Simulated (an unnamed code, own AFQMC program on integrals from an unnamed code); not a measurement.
**The silicon atom (singlet): quantum Monte Carlo beside coupled cluster, 6-31G**

Aim: compute the silicon atom (singlet) with auxiliary-field quantum Monte Carlo on the same integrals as coupled cluster, and set the energies side by side.

The runs use the unnamed code, Gaussian basis, and an in-house AFQMC program on its integrals; all values are calculated; 6-31G, frozen cores.

To be run: Full CI; PBE (unrestricted); r2SCAN (unrestricted); PBE0 (unrestricted); B3LYP (unrestricted); wB97M-V (unrestricted); B2PLYP (unrestricted); CCSD(T) on RHF; Full CI; CCSDT(Q) on RHF; CCSD(T) on RHF; CCSD(T) on RHF; PBE (unrestricted); r2SCAN (unrestricted); PBE0 (unrestricted); B3LYP (unrestricted); wB97M-V (unrestricted); B2PLYP (unrestricted); Phaseless AFQMC, CISD trial on RHF; Phaseless AFQMC, single-determinant trial on RHF; UHF; CCSD(T) on UHF; Full CI; CCSDT(Q) on UHF; Phaseless AFQMC, single-determinant trial on UHF.

4 further runs of the same task are left out: 4 that didn't finish.

## 1. The atom

A free atom, in its lowest state of this spin that the program finds.

1 atom, charge 0, spin multiplicity 1.

## 2. Full CI

Input file in.yaml:

```yaml
crystal:
  periodic: [false, false, false]
  atoms:
    - {symbol: Si, position_ang: [0.000000, 0.000000, 0.000000]}
basis:
  gaussian: {orbitals: 6-31G}
correlation: {method: fci, electrons: outside_noble_gas}
```

The run is started by

```bash
$ dft run in.yaml --threads 1 --pin off --events-out ev --progress --plain --max-ram 16896MiB --backend cuda --devices 0, --max-vram 18GiB
```

Standard output, cut to the lines that bear on the results:

```text
Functional definition: HF
  name "HF"
  cite "Fock, Z. Phys. 61, 126 (1930) doi:10.1007/BF01340294"
  parent pbe
[...]
78 factors; integrals over basis functions are off by at most 1.9e-8 eV
[...]
mean field -7857.80957738 eV, -288.7691757541 hartree, gradient 4.2e-6 eV, S^2 0.000000; 3 other end points of the search recorded, 0 dependent functions left out; unrestricted orbitals would lower it
unrestricted determinant -7858.87951249 eV, -288.8084951443 hartree, S^2 1.0000
5 core orbitals not correlated: weight in the atoms' cores, before any rotation towards them, 1.000 or more for the frozen orbitals, at most 0.000 for the correlated occupied ones
reference -7857.80957738 eV, -288.7691757541 hartree; 2, 2 occupied and 6, 6 virtual orbitals, 78 factors
state -7859.03468567 eV, -288.8141976534 hartree
Total energy: -7859.03468567 eV, -288.8141976534 hartree
```

It took 4.4 s on 1 × NVIDIA H100 80GB HBM3 with 1 thread of AMD EPYC 7R13 (Zen 3), shared host.

From the report: 112 determinants, symmetry Ag.

## 3. PBE (unrestricted)

Input file in.yaml:

```yaml
crystal:
  periodic: [false, false, false]
  atoms:
    - {symbol: Si, position_ang: [0.000000, 0.000000, 0.000000]}
basis:
  gaussian: {orbitals: 6-31G}
magnetization: {spin_polarized: true, initial_magnetization: 0}
hamiltonian: {xc: {name: PBE}}
output: {orbitals: {seedname: orbitals}}
```

The run is started by

```bash
$ dft run in.yaml --threads 1 --pin off --events-out ev --progress --plain --max-ram 5632MiB --backend cpu
```

Standard output, cut to the lines that bear on the results:

```text
Functional definition: PBE
  name "PBE"
  cite "Perdew, Burke & Ernzerhof, Phys. Rev. Lett. 77, 3865 (1996) doi:10.1103/PhysRevLett.77.3865"
  parent pbe
[...]
59 factors; integrals over basis functions are off by at most 8.5e-5 eV
[...]
mean field -7869.15744509 eV, -289.1862022007 hartree, gradient 1.9e-5 eV, S^2 1.000001; 8 other end points of the search recorded, 0 dependent functions left out
reference -7869.15746834 eV, -289.1862030551 hartree; 7, 7 occupied and 6, 6 virtual orbitals, 59 factors
Total energy: -7869.15746834 eV, -289.1862030551 hartree
```

Run time: 0.88 s. Hardware: 1 thread of AMD EPYC 7R13 (Zen 3), shared host.

From the report: ⟨S²⟩ of the determinant 1.000 (pure singlet: 0.00). The determinant is far from a pure spin state, so its energy mixes those of several spin states (harmless only where they are near-degenerate, as at dissociation).

## 4. r2SCAN (unrestricted)

Edit in.yaml of step 3 so:

```diff
@@ -7,3 +7,2 @@
 magnetization: {spin_polarized: true, initial_magnetization: 0}
-hamiltonian: {xc: {name: PBE}}
-output: {orbitals: {seedname: orbitals}}
+hamiltonian: {xc: {name: r2SCAN}}
```

Same command.

Standard output, cut to the lines that bear on the results:

```text
Functional definition: r2SCAN
  name "r2SCAN"
  cite "Furness, Kaplan, Ning, Perdew & Sun, J. Phys. Chem. Lett. 11, 8208 (2020) doi:10.1021/acs.jpclett.0c02405"
  cite "Furness, Kaplan, Ning, Perdew & Sun, J. Phys. Chem. Lett. 11, 9248 (2020) doi:10.1021/acs.jpclett.0c03077"
  parent r2scan
[...]
59 factors; integrals over basis functions are off by at most 8.5e-5 eV
[...]
mean field -7872.33455572 eV, -289.3029588626 hartree, gradient 1.8e-5 eV, S^2 1.000002; 8 other end points of the search recorded, 0 dependent functions left out
reference -7872.33456436 eV, -289.3029591801 hartree; 7, 7 occupied and 6, 6 virtual orbitals, 59 factors
Total energy: -7872.33456436 eV, -289.3029591801 hartree
```

Run time: 1.6 s. Hardware: 1 thread of AMD EPYC 7R13 (Zen 3), shared host.

From the report: ⟨S²⟩ of the determinant 1.000 (pure singlet: 0.00). The determinant is far from a pure spin state, so its energy mixes those of several spin states (harmless only where they are near-degenerate, as at dissociation).

## 5. PBE0 (unrestricted)

Edit in.yaml of step 4 so:

```diff
@@ -7,2 +7,3 @@
 magnetization: {spin_polarized: true, initial_magnetization: 0}
-hamiltonian: {xc: {name: r2SCAN}}
+hamiltonian: {xc: {name: PBE0}}
+output: {orbitals: {seedname: orbitals}}
```

Launched as before.

Standard output, cut to the lines that bear on the results:

```text
Functional definition: PBE0
  name "PBE0"
  cite "Adamo & Barone, J. Chem. Phys. 110, 6158 (1999) doi:10.1063/1.478522"
  cite "Perdew, Burke & Ernzerhof, Phys. Rev. Lett. 77, 3865 (1996) doi:10.1103/PhysRevLett.77.3865"
  parent pbe
[...]
59 factors; integrals over basis functions are off by at most 8.5e-5 eV
[...]
mean field -7869.90970745 eV, -289.2138473324 hartree, gradient 2.5e-5 eV, S^2 1.000000; 5 other end points of the search recorded, 0 dependent functions left out
reference -7869.90972486 eV, -289.2138479722 hartree; 7, 7 occupied and 6, 6 virtual orbitals, 59 factors
Total energy: -7869.90972486 eV, -289.2138479722 hartree
```

Run time: 0.45 s. Hardware: 1 thread of AMD EPYC 7R13 (Zen 3), shared host.

From the report: ⟨S²⟩ of the determinant 1.000 (pure singlet: 0.00). The determinant is far from a pure spin state, so its energy mixes those of several spin states (harmless only where they are near-degenerate, as at dissociation).

## 6. B3LYP (unrestricted)

Edit in.yaml of step 5 so:

```diff
@@ -7,3 +7,2 @@
 magnetization: {spin_polarized: true, initial_magnetization: 0}
-hamiltonian: {xc: {name: PBE0}}
-output: {orbitals: {seedname: orbitals}}
+hamiltonian: {xc: {name: B3LYP}}
```

Same command.

Standard output, cut to the lines that bear on the results:

```text
Functional definition: B3LYP
  name "B3LYP"
  cite "Stephens, Devlin, Chabalowski & Frisch, J. Phys. Chem. 98, 11623 (1994) doi:10.1021/j100096a001"
  cite "Becke, Phys. Rev. A 38, 3098 (1988) doi:10.1103/PhysRevA.38.3098"
  cite "Lee, Yang & Parr, Phys. Rev. B 37, 785 (1988) doi:10.1103/PhysRevB.37.785"
  cite "Vosko, Wilk & Nusair, Can. J. Phys. 58, 1200 (1980) doi:10.1139/p80-159"
[...]
59 factors; integrals over basis functions are off by at most 8.5e-5 eV
[...]
mean field -7873.84385980 eV, -289.3584247645 hartree, gradient 1.3e-5 eV, S^2 1.000000; 6 other end points of the search recorded, 0 dependent functions left out
reference -7873.84401020 eV, -289.3584302917 hartree; 7, 7 occupied and 6, 6 virtual orbitals, 59 factors
Total energy: -7873.84401020 eV, -289.3584302917 hartree
```

It took 0.63 s on 1 thread of AMD EPYC 7R13 (Zen 3), shared host.

From the report: ⟨S²⟩ of the determinant 1.000 (pure singlet: 0.00). The determinant is far from a pure spin state, so its energy mixes those of several spin states (harmless only where they are near-degenerate, as at dissociation).

## 7. wB97M-V (unrestricted)

Edit in.yaml of step 6 so:

```diff
@@ -7,2 +7,3 @@
 magnetization: {spin_polarized: true, initial_magnetization: 0}
-hamiltonian: {xc: {name: B3LYP}}
+hamiltonian: {xc: {name: wB97M-V}}
+output: {orbitals: {seedname: orbitals}}
```

Same command.

Standard output, cut to the lines that bear on the results:

```text
Functional definition: wB97M-V
  name "wB97M-V"
  cite "Mardirossian & Head-Gordon, J. Chem. Phys. 144, 214110 (2016) doi:10.1063/1.4952647"
  cite "Becke, J. Chem. Phys. 107, 8554 (1997) doi:10.1063/1.475007"
  cite "Vydrov & Van Voorhis, J. Chem. Phys. 133, 244103 (2010) doi:10.1063/1.3521275"
  # Of w^i u^j: cxij and so on, Table III.
[...]
  gx(w, u) = 1 - cx + cx01*u + cx10*w
[...]
59 factors; integrals over basis functions are off by at most 8.5e-5 eV
29 factors; integrals over basis functions are off by at most 5.1e-5 eV
[...]
mean field -7872.70073443 eV, -289.3164156821 hartree, gradient 5.8e-5 eV, S^2 1.000000; 6 other end points of the search recorded, 0 dependent functions left out
reference -7872.70075779 eV, -289.3164165404 hartree; 7, 7 occupied and 6, 6 virtual orbitals, 59 factors
Total energy: -7872.70075779 eV, -289.3164165404 hartree
```

Run time: 1.4 s. Hardware: 1 thread of AMD EPYC 7R13 (Zen 3), shared host.

From the report: ⟨S²⟩ of the determinant 1.000 (pure singlet: 0.00). The determinant is far from a pure spin state, so its energy mixes those of several spin states (harmless only where they are near-degenerate, as at dissociation).

## 8. B2PLYP (unrestricted)

Input file in.yaml:

```yaml
crystal:
  periodic: [false, false, false]
  atoms:
    - {symbol: Si, position_ang: [0.000000, 0.000000, 0.000000]}
basis:
  gaussian: {orbitals: 6-31G}
magnetization: {spin_polarized: true, initial_magnetization: 0}
hamiltonian: {xc: {name: B2PLYP}}
correlation: {electrons: outside_noble_gas}
```

Launched as before.

Standard output, cut to the lines that bear on the results:

```text
Functional definition: B2PLYP
  name "B2PLYP"
  cite "Grimme, J. Chem. Phys. 124, 034108 (2006) doi:10.1063/1.2148954"
  cite "Becke, Phys. Rev. A 38, 3098 (1988) doi:10.1103/PhysRevA.38.3098"
  cite "Lee, Yang & Parr, Phys. Rev. B 37, 785 (1988) doi:10.1103/PhysRevB.37.785"
[...]
59 factors; integrals over basis functions are off by at most 8.5e-5 eV
[...]
mean field -7869.50654665 eV, -289.1990314461 hartree, gradient 2.2e-6 eV, S^2 1.000001; 4 other end points of the search recorded, 0 dependent functions left out
5 core orbitals not correlated: weight in the atoms' cores, before any rotation towards them, 1.000 or more for the frozen orbitals, at most 0.000 for the correlated occupied ones
reference -7869.50664161 eV, -289.1990349360 hartree; 2, 2 occupied and 6, 6 virtual orbitals, 59 factors
second order -0.55763073 eV of doubles, -0.00000000 eV of singles
Total energy: -7869.65720191 eV, -289.2045679249 hartree
```

Wall time 0.39 s (1 thread of AMD EPYC 7R13 (Zen 3), shared host).

From the report: ⟨S²⟩ of the determinant 1.000 (pure singlet: 0.00). The determinant is far from a pure spin state, so its energy mixes those of several spin states (harmless only where they are near-degenerate, as at dissociation).

## 9. CCSD(T) on RHF

Input file in.yaml:

```yaml
crystal:
  periodic: [false, false, false]
  atoms:
    - {symbol: Si, position_ang: [0.000000, 0.000000, 0.000000]}
basis:
  gaussian: {orbitals: 6-31G}
magnetization: {spin_polarized: false}
correlation: {method: ccsd_t, electrons: outside_noble_gas, hamiltonian_folder: ham}
```

The run is started by

```bash
$ dft run in.yaml --threads 1 --pin off --events-out ev --progress --plain --max-ram 16896MiB --backend cuda --devices 0, --max-vram 18GiB
```

Standard output, cut to the lines that bear on the results:

```text
Functional definition: HF
  name "HF"
  cite "Fock, Z. Phys. 61, 126 (1930) doi:10.1007/BF01340294"
  parent pbe
[...]
59 factors; integrals over basis functions are off by at most 8.5e-5 eV
[...]
mean field -7857.80957646 eV, -288.7691757203 hartree, gradient 2.6e-6 eV, S^2 0.000000; 4 other end points of the search recorded, 0 dependent functions left out; unrestricted orbitals would lower it
[...]
reference -7857.80957646 eV, -288.7691757203 hartree; 2, 2 occupied and 6, 6 virtual orbitals, 59 factors
second order -0.63479962 eV of doubles, -0.00000000 eV of singles
cycle   1  -0.87072216 eV  change   -2.4e-1 eV  update   5.9e-2
[...]
cycle  11  -1.12417663 eV  change    2.1e-6 eV  update   5.9e-7
perturbative correction -0.02727174 eV, -0.0010022181 hartree
Total energy: -7858.96102484 eV, -288.8114906676 hartree
```

It took 7 s on 1 × NVIDIA H100 80GB HBM3 with 1 thread of AMD EPYC 7R13 (Zen 3), shared host.

From the report: correlation -1.1514 eV; T1 0.001; largest double amplitude 0.31.

This run also writes the integrals to the folder ham.

## 10. Full CI

Input file in.yaml:

```yaml
hamiltonian:
  integrals:
    folder: ../ham
correlation: {method: fci}
```

Same command.

Standard output:

```text
Functional definition: HF
  name "HF"
  cite "Fock, Z. Phys. 61, 126 (1930) doi:10.1007/BF01340294"
  parent pbe
  exchange = exact_x
  correlation = 0
reference -7857.80957646 eV, -288.7691757203 hartree; 2, 2 occupied and 6, 6 virtual orbitals, 59 factors
state -7859.03467879 eV, -288.8141974003 hartree
Total energy: -7859.03467879 eV, -288.8141974003 hartree
```

Wall time 1.3 s (1 × NVIDIA H100 80GB HBM3 with 1 thread of AMD EPYC 7R13 (Zen 3), shared host).

From the report: 112 determinants.

## 11. CCSDT(Q) on RHF

Input file in.yaml:

```yaml
crystal:
  periodic: [false, false, false]
  atoms:
    - {symbol: Si, position_ang: [0.000000, 0.000000, 0.000000]}
basis:
  gaussian: {orbitals: 6-31G}
magnetization: {spin_polarized: false}
correlation: {method: ccsdt_q, electrons: outside_noble_gas}
```

The command is unchanged.

Standard output, cut to the lines that bear on the results:

```text
Functional definition: HF
  name "HF"
  cite "Fock, Z. Phys. 61, 126 (1930) doi:10.1007/BF01340294"
  parent pbe
[...]
78 factors; integrals over basis functions are off by at most 1.9e-8 eV
[...]
mean field -7857.80957738 eV, -288.7691757541 hartree, gradient 4.2e-6 eV, S^2 0.000000; 4 other end points of the search recorded, 0 dependent functions left out; unrestricted orbitals would lower it
[...]
reference -7857.80957738 eV, -288.7691757541 hartree; 2, 2 occupied and 6, 6 virtual orbitals, 78 factors
second order -0.63480511 eV of doubles, -0.00000000 eV of singles
cycle   1  -0.87072712 eV  change   -2.4e-1 eV  update   6.0e-2
[...]
cycle  13  -1.15953860 eV  change    1.4e-7 eV  update   1.1e-7
perturbative correction -0.02945497 eV, -0.0010824501 hartree
Total energy: -7858.99857095 eV, -288.8128704617 hartree
```

Wall time 7.5 s (1 × NVIDIA H100 80GB HBM3 with 1 thread of AMD EPYC 7R13 (Zen 3), shared host).

From the report: correlation -1.1890 eV; T1 0.002; largest double amplitude 0.38.

## 12. CCSD(T) on RHF

Input file in.yaml:

```yaml
crystal:
  periodic: [false, false, false]
  atoms:
    - {symbol: Si, position_ang: [0.000000, 0.000000, 0.000000]}
basis:
  gaussian: {orbitals: def2-TZVPP}
magnetization: {spin_polarized: false}
correlation: {method: ccsd_t, electrons: outside_noble_gas}
```

The command is unchanged.

Standard output, cut to the lines that bear on the results:

```text
Functional definition: HF
  name "HF"
  cite "Fock, Z. Phys. 61, 126 (1930) doi:10.1007/BF01340294"
  parent pbe
[...]
245 factors; integrals over basis functions are off by at most 1.4e-4 eV
[...]
mean field -7858.36132463 eV, -288.7894520917 hartree, gradient 3.1e-6 eV, S^2 0.000000; 4 other end points of the search recorded, 0 dependent functions left out; unrestricted orbitals would lower it
[...]
reference -7858.36132463 eV, -288.7894520917 hartree; 2, 2 occupied and 35, 35 virtual orbitals, 245 factors
second order -1.90739231 eV of doubles, -0.00000000 eV of singles
cycle   1  -2.33042371 eV  change   -4.2e-1 eV  update   7.3e-2
[...]
cycle  12  -2.74306599 eV  change    1.2e-6 eV  update   3.6e-7
perturbative correction -0.12316100 eV, -0.0045260832 hartree
Total energy: -7861.22755162 eV, -288.8947839908 hartree
```

Run time: 6 s. Hardware: 1 × NVIDIA H100 80GB HBM3 with 1 thread of AMD EPYC 7R13 (Zen 3), shared host.

From the report: correlation -2.8662 eV; T1 0.017; largest double amplitude 0.30.

## 13. CCSD(T) on RHF

Edit in.yaml of step 12 so:

```diff
@@ -5,3 +5,3 @@
 basis:
-  gaussian: {orbitals: def2-TZVPP}
+  gaussian: {orbitals: "def2-QZVPP.json"}
 magnetization: {spin_polarized: false}
```

Launched as before.

Standard output, cut to the lines that bear on the results:

```text
Functional definition: HF
  name "HF"
  cite "Fock, Z. Phys. 61, 126 (1930) doi:10.1007/BF01340294"
  parent pbe
[...]
408 factors; integrals over basis functions are off by at most 1.2e-4 eV
[...]
mean field -7858.58832287 eV, -288.7977941229 hartree, gradient 1.5e-6 eV, S^2 0.000000; 4 other end points of the search recorded, 0 dependent functions left out; unrestricted orbitals would lower it
[...]
reference -7858.58832287 eV, -288.7977941229 hartree; 2, 2 occupied and 63, 63 virtual orbitals, 408 factors
second order -2.06604408 eV of doubles, -0.00000000 eV of singles
cycle   1  -2.43644322 eV  change   -3.7e-1 eV  update   7.2e-2
[...]
cycle  11  -2.83419906 eV  change    6.7e-7 eV  update   1.4e-6
perturbative correction -0.13782320 eV, -0.0050649091 hartree
Total energy: -7861.56034512 eV, -288.9070139263 hartree
```

Run time: 6.5 s. Hardware: 1 × NVIDIA H100 80GB HBM3 with 1 thread of AMD EPYC 7R13 (Zen 3), shared host.

From the report: correlation -2.9720 eV; T1 0.019; largest double amplitude 0.28.

## 14. PBE (unrestricted)

Input file in.yaml:

```yaml
crystal:
  periodic: [false, false, false]
  atoms:
    - {symbol: Si, position_ang: [0.000000, 0.000000, 0.000000]}
basis:
  gaussian: {orbitals: def2-TZVP}
magnetization: {spin_polarized: true, initial_magnetization: 0}
hamiltonian: {xc: {name: PBE}}
output: {orbitals: {seedname: orbitals}}
```

The run is started by

```bash
$ dft run in.yaml --threads 1 --pin off --events-out ev --progress --plain --max-ram 5632MiB --backend cpu
```

Standard output, cut to the lines that bear on the results:

```text
Functional definition: PBE
  name "PBE"
  cite "Perdew, Burke & Ernzerhof, Phys. Rev. Lett. 77, 3865 (1996) doi:10.1103/PhysRevLett.77.3865"
  parent pbe
[...]
252 factors; their error is unknown
[...]
mean field -7869.89246549 eV, -289.2132137021 hartree, gradient 4.9e-5 eV, S^2 1.012249; 9 other end points of the search recorded, 0 dependent functions left out
reference -7869.89248722 eV, -289.2132145005 hartree; 7, 7 occupied and 30, 30 virtual orbitals, 252 factors
Total energy: -7869.89248722 eV, -289.2132145005 hartree
```

It took 1.4 s on 1 thread of AMD EPYC 7R13 (Zen 3), shared host.

From the report: ⟨S²⟩ of the determinant 1.012 (pure singlet: 0.00). The determinant is far from a pure spin state, so its energy mixes those of several spin states (harmless only where they are near-degenerate, as at dissociation).

## 15. r2SCAN (unrestricted)

Edit in.yaml of step 14 so:

```diff
@@ -7,3 +7,2 @@
 magnetization: {spin_polarized: true, initial_magnetization: 0}
-hamiltonian: {xc: {name: PBE}}
-output: {orbitals: {seedname: orbitals}}
+hamiltonian: {xc: {name: r2SCAN}}
```

Same command.

Standard output, cut to the lines that bear on the results:

```text
Functional definition: r2SCAN
  name "r2SCAN"
  cite "Furness, Kaplan, Ning, Perdew & Sun, J. Phys. Chem. Lett. 11, 8208 (2020) doi:10.1021/acs.jpclett.0c02405"
  cite "Furness, Kaplan, Ning, Perdew & Sun, J. Phys. Chem. Lett. 11, 9248 (2020) doi:10.1021/acs.jpclett.0c03077"
  parent r2scan
[...]
252 factors; their error is unknown
[...]
mean field -7873.10464019 eV, -289.3312589451 hartree, gradient 1.1e-5 eV, S^2 1.026395; 7 other end points of the search recorded, 0 dependent functions left out
reference -7873.10464960 eV, -289.3312592907 hartree; 7, 7 occupied and 30, 30 virtual orbitals, 252 factors
Total energy: -7873.10464960 eV, -289.3312592907 hartree
```

Run time: 2.6 s. Hardware: 1 thread of AMD EPYC 7R13 (Zen 3), shared host.

From the report: ⟨S²⟩ of the determinant 1.026 (pure singlet: 0.00). The determinant is far from a pure spin state, so its energy mixes those of several spin states (harmless only where they are near-degenerate, as at dissociation).

## 16. PBE0 (unrestricted)

Edit in.yaml of step 15 so:

```diff
@@ -7,2 +7,3 @@
 magnetization: {spin_polarized: true, initial_magnetization: 0}
-hamiltonian: {xc: {name: r2SCAN}}
+hamiltonian: {xc: {name: PBE0}}
+output: {orbitals: {seedname: orbitals}}
```

The command is unchanged.

Standard output, cut to the lines that bear on the results:

```text
Functional definition: PBE0
  name "PBE0"
  cite "Adamo & Barone, J. Chem. Phys. 110, 6158 (1999) doi:10.1063/1.478522"
  cite "Perdew, Burke & Ernzerhof, Phys. Rev. Lett. 77, 3865 (1996) doi:10.1103/PhysRevLett.77.3865"
  parent pbe
[...]
268 factors; their error is unknown
[...]
mean field -7870.61941015 eV, -289.2399284257 hartree, gradient 2.9e-5 eV, S^2 1.016953; 4 other end points of the search recorded, 0 dependent functions left out
reference -7870.61942647 eV, -289.2399290255 hartree; 7, 7 occupied and 30, 30 virtual orbitals, 268 factors
Total energy: -7870.61942647 eV, -289.2399290255 hartree
```

Run time: 0.81 s. Hardware: 1 thread of AMD EPYC 7R13 (Zen 3), shared host.

From the report: ⟨S²⟩ of the determinant 1.017 (pure singlet: 0.00). The determinant is far from a pure spin state, so its energy mixes those of several spin states (harmless only where they are near-degenerate, as at dissociation).

## 17. B3LYP (unrestricted)

Edit in.yaml of step 16 so:

```diff
@@ -7,3 +7,2 @@
 magnetization: {spin_polarized: true, initial_magnetization: 0}
-hamiltonian: {xc: {name: PBE0}}
-output: {orbitals: {seedname: orbitals}}
+hamiltonian: {xc: {name: B3LYP}}
```

Launched as before.

Standard output, cut to the lines that bear on the results:

```text
Functional definition: B3LYP
  name "B3LYP"
  cite "Stephens, Devlin, Chabalowski & Frisch, J. Phys. Chem. 98, 11623 (1994) doi:10.1021/j100096a001"
  cite "Becke, Phys. Rev. A 38, 3098 (1988) doi:10.1103/PhysRevA.38.3098"
  cite "Lee, Yang & Parr, Phys. Rev. B 37, 785 (1988) doi:10.1103/PhysRevB.37.785"
  cite "Vosko, Wilk & Nusair, Can. J. Phys. 58, 1200 (1980) doi:10.1139/p80-159"
[...]
261 factors; their error is unknown
[...]
mean field -7874.55880475 eV, -289.3846985069 hartree, gradient 2.7e-5 eV, S^2 1.011974; 5 other end points of the search recorded, 0 dependent functions left out
reference -7874.55894064 eV, -289.3847035007 hartree; 7, 7 occupied and 30, 30 virtual orbitals, 261 factors
Total energy: -7874.55894064 eV, -289.3847035007 hartree
```

Run time: 0.96 s. Hardware: 1 thread of AMD EPYC 7R13 (Zen 3), shared host.

From the report: ⟨S²⟩ of the determinant 1.012 (pure singlet: 0.00). The determinant is far from a pure spin state, so its energy mixes those of several spin states (harmless only where they are near-degenerate, as at dissociation).

(Part 1 of 2 ends here.)
